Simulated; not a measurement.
# C2H9InO: a spread of methods and bases

Aim: run C2H9InO under a spread of inputs, and see what each costs and gives.

The runs use an electronic-structure code, Gaussian basis; the settings change from run to run.

**1. The relaxed structure**

The structure was relaxed beforehand with PBE0-D4 in a triple-zeta def2 set. In takes a core potential in def2 sets; no spin-orbit term is included.

SMILES `C[O+](C)[InH3-]`, 13 atoms, charge 0, spin multiplicity 1.

Atoms are counted from 1 here; the program's logs count them from 0.

Bond lengths: C1–O2 1.416 Å, C1–H5 1.089 Å, C1–H6 1.095 Å, C1–H7 1.096 Å, O2–C3 1.416 Å, O2–In4 2.389 Å, C3–H8 1.095 Å, C3–H9 1.096 Å, C3–H10 1.089 Å, In4–H11 1.731 Å, In4–H12 1.731 Å, In4–H13 1.737 Å. Angles: O2–C1–H5 107.3°, O2–C1–H6 110.0°, O2–C1–H7 110.8°, H5–C1–H6 109.6°, H5–C1–H7 109.6°, H6–C1–H7 109.5°, C1–O2–C3 112.7°, C1–O2–In4 115.6°, C3–O2–In4 115.7°, O2–C3–H8 110.0°, O2–C3–H9 110.8°, O2–C3–H10 107.3°, H8–C3–H9 109.5°, H8–C3–H10 109.6°, H9–C3–H10 109.6°, O2–In4–H11 94.8°, O2–In4–H12 94.8°, O2–In4–H13 93.9° and more.

**2. r2SCAN/def2-SVP**

in.yaml

```yaml
crystal:
  periodic: [false, false, false]
  atoms:
    - {symbol: C, position_ang: [-0.440499, 1.268820, -0.678071]}
    - {symbol: O, position_ang: [-0.312082, 0.233069, 0.278212]}
    - {symbol: C, position_ang: [0.683062, 0.505124, 1.247451]}
    - {symbol: In, position_ang: [-0.325946, -1.990224, -0.597050]}
    - {symbol: H, position_ang: [-1.237225, 0.981617, -1.362615]}
    - {symbol: H, position_ang: [-0.704502, 2.207229, -0.180197]}
    - {symbol: H, position_ang: [0.493085, 1.400920, -1.236107]}
    - {symbol: H, position_ang: [0.440939, 1.428320, 1.783438]}
    - {symbol: H, position_ang: [1.667760, 0.602932, 0.777069]}
    - {symbol: H, position_ang: [0.693489, -0.330730, 1.945348]}
    - {symbol: H, position_ang: [-1.790531, -1.783876, -1.496492]}
    - {symbol: H, position_ang: [-0.338884, -2.757180, 0.954830]}
    - {symbol: H, position_ang: [1.191835, -1.800821, -1.420815]}
basis:
  gaussian: {orbitals: def2-SVP}
hamiltonian: {xc: {name: r2SCAN}}
output: {forces: true}
```

Command:

```sh
$ dft run in.yaml --threads 4 --pin off --events-out ev --progress --plain --max-ram 10444MiB
```

Log (excerpt; [...] marks lines left out):

```text
Functional definition: r2SCAN
  name "r2SCAN"
  cite "Furness, Kaplan, Ning, Perdew & Sun, J. Phys. Chem. Lett. 11, 8208 (2020) doi:10.1021/acs.jpclett.0c02405"
  cite "Furness, Kaplan, Ning, Perdew & Sun, J. Phys. Chem. Lett. 11, 9248 (2020) doi:10.1021/acs.jpclett.0c03077"
  parent r2scan
[...]
1297 factors; their error is unknown
[...]
mean field -9436.48460976 eV, -346.7844131296 hartree, gradient 1.6e-5 eV, S^2 0.000000; 0 other end points of the search recorded, 0 dependent functions left out
[...]
reference -9436.48462542 eV, -346.7844137052 hartree; 25, 25 occupied and 88, 88 virtual orbitals, 1297 factors
Total energy: -9436.48462542 eV, -346.7844137052 hartree
Atom 0 at    -0.440499     1.268820    -0.678071 Å, force    -0.008871    -0.144035     0.087211 eV/Å
Atom 1 at    -0.312082     0.233069     0.278212 Å, force    -0.095778    -0.179837    -0.015348 eV/Å
Atom 2 at     0.683062     0.505124     1.247451 Å, force    -0.117085    -0.070189    -0.098922 eV/Å
Atom 3 at    -0.325946    -1.990224    -0.597050 Å, force    -0.013911     0.065426     0.034146 eV/Å
Atom 4 at    -1.237225     0.981617    -1.362615 Å, force    -0.228352    -0.068538    -0.202616 eV/Å
Atom 5 at    -0.704502     2.207229    -0.180197 Å, force    -0.079918     0.282848     0.129038 eV/Å
Atom 6 at     0.493085     1.400920    -1.236107 Å, force     0.272657     0.066573    -0.182718 eV/Å
Atom 7 at     0.440939     1.428320     1.783438 Å, force    -0.056734     0.266927     0.168826 eV/Å
Atom 8 at     1.667760     0.602932     0.777069 Å, force     0.311555     0.040108    -0.116000 eV/Å
Atom 9 at     0.693489    -0.330730     1.945348 Å, force     0.012338    -0.232001     0.209612 eV/Å
Atom 10 at    -1.790531    -1.783876    -1.496492 Å, force    -0.052056    -0.000948    -0.031636 eV/Å
Atom 11 at    -0.338884    -2.757180     0.954830 Å, force    -0.003531    -0.033684     0.050626 eV/Å
Atom 12 at     1.191835    -1.800821    -1.420815 Å, force     0.059685     0.007350    -0.032218 eV/Å
Dipole moment:     0.175794     0.769400     0.203005 e Å
```

Run time: 1.6 s. Hardware: 4 threads of Intel Xeon Platinum 8488C, shared host.

Largest force 0.335 eV/Å, dipole 3.91 D.

**3. wB97M-V/def2-SVP**

Options: finite nuclei, the search for lower states set to full.

Changes to in.yaml since step 2:

```diff
@@ -17,4 +17,5 @@
 basis:
-  gaussian: {orbitals: def2-SVP}
-hamiltonian: {xc: {name: r2SCAN}}
+  gaussian: {orbitals: def2-SVP, nuclear_model: gaussian}
+hamiltonian: {xc: {name: wB97M-V}}
+scf: {lower_state_search: full}
 output: {forces: true}
```

The command is unchanged.

Log (excerpt; [...] marks lines left out):

```text
Functional definition: wB97M-V
  name "wB97M-V"
  cite "Mardirossian & Head-Gordon, J. Chem. Phys. 144, 214110 (2016) doi:10.1063/1.4952647"
  cite "Becke, J. Chem. Phys. 107, 8554 (1997) doi:10.1063/1.475007"
  cite "Vydrov & Van Voorhis, J. Chem. Phys. 133, 244103 (2010) doi:10.1063/1.3521275"
  # Of w^i u^j: cxij and so on, Table III.
[...]
  gx(w, u) = 1 - cx + cx01*u + cx10*w
  gss(w, u) = css00 + css04*u^4 + css10*w + css20*w^2 + css43*w^4*u^3
  gos(w, u) = cos00 + cos10*w + (cos20 + cos21*u)*w^2 + (cos60 + cos61*u)*w^6
[...]
      + integral(e_c_pw_mod_opposite_spin*gos(b97_w_opposite, b97_u_opposite)) + vv10(b, c)
1224 factors; integrals over basis functions are off by at most 1.5e-3 eV
345 factors; integrals over basis functions are off by at most 7.2e-6 eV
[...]
Atom 3 at    -0.325946    -1.990224    -0.597050 Å, force    -0.027564     0.060829     0.040346 eV/Å
Atom 4 at    -1.237225     0.981617    -1.362615 Å, force    -0.190051    -0.039158    -0.182013 eV/Å
Atom 5 at    -0.704502     2.207229    -0.180197 Å, force    -0.066435     0.227990     0.090639 eV/Å
Atom 6 at     0.493085     1.400920    -1.236107 Å, force     0.212014     0.053261    -0.145426 eV/Å
Atom 7 at     0.440939     1.428320     1.783438 Å, force    -0.036401     0.207434     0.142136 eV/Å
Atom 8 at     1.667760     0.602932     0.777069 Å, force     0.245283     0.030585    -0.088306 eV/Å
Atom 9 at     0.693489    -0.330730     1.945348 Å, force     0.026286    -0.186041     0.188345 eV/Å
Atom 10 at    -1.790531    -1.783876    -1.496492 Å, force    -0.004942    -0.009992    -0.007523 eV/Å
Atom 11 at    -0.338884    -2.757180     0.954830 Å, force    -0.000109    -0.013438     0.001071 eV/Å
Atom 12 at     1.191835    -1.800821    -1.420815 Å, force     0.012260     0.002585    -0.006014 eV/Å
Dipole moment:     0.179219     0.763685     0.198734 e Å
```

Run time: 5.5 s. Hardware: 4 threads of Intel Xeon Platinum 8488C, shared host.

Largest force 0.266 eV/Å, dipole 3.89 D.

**4. RPBE/x2c-TZVPPall**

Set apart from the defaults: charge +1, multiplicity 2, D4 dispersion, the search for lower states set to full.

Changes to in.yaml since step 3:

```diff
@@ -17,5 +17,6 @@
 basis:
-  gaussian: {orbitals: def2-SVP, nuclear_model: gaussian}
-hamiltonian: {xc: {name: wB97M-V}}
+  gaussian: {orbitals: x2c-TZVPPall}
+total_charge: 1
+magnetization: {spin_polarized: true, initial_magnetization: 1}
+hamiltonian: {xc: {name: RPBE}, dispersion: d4}
 scf: {lower_state_search: full}
-output: {forces: true}
```

Same command.

Log (excerpt; [...] marks lines left out):

```text
Functional definition: RPBE
  name "RPBE"
  cite "Hammer, Hansen & Nørskov, Phys. Rev. B 59, 7413 (1999) doi:10.1103/PhysRevB.59.7413"
  cite "Perdew, Burke & Ernzerhof, Phys. Rev. Lett. 77, 3865 (1996) doi:10.1103/PhysRevLett.77.3865"
[...]
1595 factors; their error is unknown
[...]
mean field -164291.04429163 eV, -6037.5845172479 hartree, gradient 8.8e-6 eV, S^2 0.755390; 8 other end points of the search recorded, 0 dependent functions left out
reference -164291.04434235 eV, -6037.5845191118 hartree; 39, 38 occupied and 240, 241 virtual orbitals, 1595 factors
Total energy: -164291.77042548 eV, -6037.6112021748 hartree
Relativity: scalar
```

It took 26 s on 4 threads of Intel Xeon Platinum 8488C, shared host; peak memory 1.1 GiB.

⟨S²⟩ 0.755.

**5. BLYP/def2-mTZVP**

This run has D3(BJ) dispersion.

Changes to in.yaml since step 4:

```diff
@@ -17,6 +17,4 @@
 basis:
-  gaussian: {orbitals: x2c-TZVPPall}
-total_charge: 1
-magnetization: {spin_polarized: true, initial_magnetization: 1}
-hamiltonian: {xc: {name: RPBE}, dispersion: d4}
-scf: {lower_state_search: full}
+  gaussian: {orbitals: def2-mTZVP}
+hamiltonian: {xc: {name: BLYP}, dispersion: d3bj}
+output: {forces: true}
```

The command is unchanged.

Log (excerpt; [...] marks lines left out):

```text
Functional definition: BLYP
  name "BLYP"
  cite "Becke, Phys. Rev. A 38, 3098 (1988) doi:10.1103/PhysRevA.38.3098"
  cite "Lee, Yang & Parr, Phys. Rev. B 37, 785 (1988) doi:10.1103/PhysRevB.37.785"
[...]
1280 factors; their error is unknown
[...]
mean field -9438.53453885 eV, -346.8597466343 hartree, gradient 2.3e-5 eV, S^2 0.000000; 0 other end points of the search recorded, 0 dependent functions left out
[...]
reference -9438.53499018 eV, -346.8597632202 hartree; 25, 25 occupied and 100, 100 virtual orbitals, 1280 factors
Total energy: -9439.05029614 eV, -346.8787003652 hartree
Atom 0 at    -0.440499     1.268820    -0.678071 Å, force    -0.128115     0.503077    -0.532713 eV/Å
Atom 1 at    -0.312082     0.233069     0.278212 Å, force    -0.573694    -0.610280     0.092821 eV/Å
Atom 2 at     0.683062     0.505124     1.247451 Å, force     0.500793     0.075626     0.544569 eV/Å
Atom 3 at    -0.325946    -1.990224    -0.597050 Å, force     0.001742    -0.205632    -0.082432 eV/Å
Atom 4 at    -1.237225     0.981617    -1.362615 Å, force    -0.113662    -0.017689    -0.112279 eV/Å
Atom 5 at    -0.704502     2.207229    -0.180197 Å, force    -0.046966     0.187644     0.058478 eV/Å
Atom 6 at     0.493085     1.400920    -1.236107 Å, force     0.155890     0.054208    -0.125278 eV/Å
Atom 7 at     0.440939     1.428320     1.783438 Å, force    -0.013208     0.164568     0.116394 eV/Å
Atom 8 at     1.667760     0.602932     0.777069 Å, force     0.199408     0.024684    -0.050875 eV/Å
Atom 9 at     0.693489    -0.330730     1.945348 Å, force     0.020171    -0.108588     0.116824 eV/Å
Atom 10 at    -1.790531    -1.783876    -1.496492 Å, force    -0.239441     0.032668    -0.144497 eV/Å
Atom 11 at    -0.338884    -2.757180     0.954830 Å, force    -0.004712    -0.125048     0.252180 eV/Å
Atom 12 at     1.191835    -1.800821    -1.420815 Å, force     0.241793     0.024763    -0.133191 eV/Å
Dipole moment:     0.157598     0.729761     0.197946 e Å
```

Wall time 1.8 s (4 threads of Intel Xeon Platinum 8488C, shared host).

Largest force 0.843 eV/Å, dipole 3.71 D.

**6. PBE0-DH/def2-TZVPD**

This run has atoms shaken by 0.08 Å.

in.yaml

```yaml
crystal:
  periodic: [false, false, false]
  atoms:
    - {symbol: C, position_ang: [-0.528741, 1.311759, -0.624285]}
    - {symbol: O, position_ang: [-0.427198, 0.155891, 0.321424]}
    - {symbol: C, position_ang: [0.712126, 0.529039, 1.128479]}
    - {symbol: In, position_ang: [-0.452299, -1.995399, -0.722673]}
    - {symbol: H, position_ang: [-1.174175, 1.062846, -1.346538]}
    - {symbol: H, position_ang: [-0.716188, 2.168926, -0.194937]}
    - {symbol: H, position_ang: [0.382391, 1.478060, -1.216142]}
    - {symbol: H, position_ang: [0.477963, 1.528013, 1.820490]}
    - {symbol: H, position_ang: [1.801298, 0.695101, 0.810040]}
    - {symbol: H, position_ang: [0.622036, -0.367191, 1.836651]}
    - {symbol: H, position_ang: [-1.668159, -1.831612, -1.494818]}
    - {symbol: H, position_ang: [-0.397638, -2.633386, 1.004092]}
    - {symbol: H, position_ang: [1.180550, -1.894292, -1.397605]}
basis:
  gaussian: {orbitals: def2-TZVPD}
hamiltonian: {xc: {name: PBE0-DH}}
output: {forces: true}
```

The command is unchanged.

Log (excerpt; [...] marks lines left out):

```text
Functional definition: PBE0-DH
  name "PBE0-DH"
  cite "Brémond & Adamo, J. Chem. Phys. 135, 024106 (2011) doi:10.1063/1.3604569"
  cite "Perdew, Burke & Ernzerhof, Phys. Rev. Lett. 77, 3865 (1996) doi:10.1103/PhysRevLett.77.3865"
[...]
1921 factors; integrals over basis functions are off by at most 9.5e-4 eV
[...]
mean field -9429.20800668 eV, -346.5170028988 hartree, gradient 5.0e-6 eV, S^2 0.000000; 0 other end points of the search recorded, 0 dependent functions left out
7 core orbitals not correlated: weight in the atoms' cores, before any rotation towards them, 1.000 or more for the frozen orbitals, at most 0.000 for the correlated occupied ones
reference -9429.20804084 eV, -346.5170041541 hartree; 18, 18 occupied and 226, 226 virtual orbitals, 1921 factors
second order -30.10380371 eV of doubles, -0.00000000 eV of singles
[...]
Atom 3 at    -0.452299    -1.995399    -0.722673 Å, force     5.397103    -0.914446     4.149499 eV/Å
Atom 4 at    -1.174175     1.062846    -1.346538 Å, force    -3.104057    -0.886277    -2.309040 eV/Å
Atom 5 at    -0.716188     2.168926    -0.194937 Å, force    -1.435738     4.180348     2.888111 eV/Å
Atom 6 at     0.382391     1.478060    -1.216142 Å, force     0.368312    -0.512286     0.629803 eV/Å
Atom 7 at     0.477963     1.528013     1.820490 Å, force     0.229597    -2.547981    -2.011174 eV/Å
Atom 8 at     1.801298     0.695101     0.810040 Å, force    -1.990708    -0.672511    -0.829867 eV/Å
Atom 9 at     0.622036    -0.367191     1.836651 Å, force     1.107288     1.517066    -0.498932 eV/Å
Atom 10 at    -1.668159    -1.831612    -1.494818 Å, force    -4.894621     0.633876    -3.093103 eV/Å
Atom 11 at    -0.397638    -2.633386     1.004092 Å, force    -0.068222     0.202637    -1.026889 eV/Å
Atom 12 at     1.180550    -1.894292    -1.397605 Å, force    -0.392501    -0.013604     0.116304 eV/Å
Dipole moment:     0.036181     0.787242    -0.052674 e Å
```

Run time: 14 s. Hardware: 4 threads of Intel Xeon Platinum 8488C, shared host; peak memory 1 GiB.

Largest force 6.869 eV/Å, dipole 3.79 D.

[end of part 1 of 2]
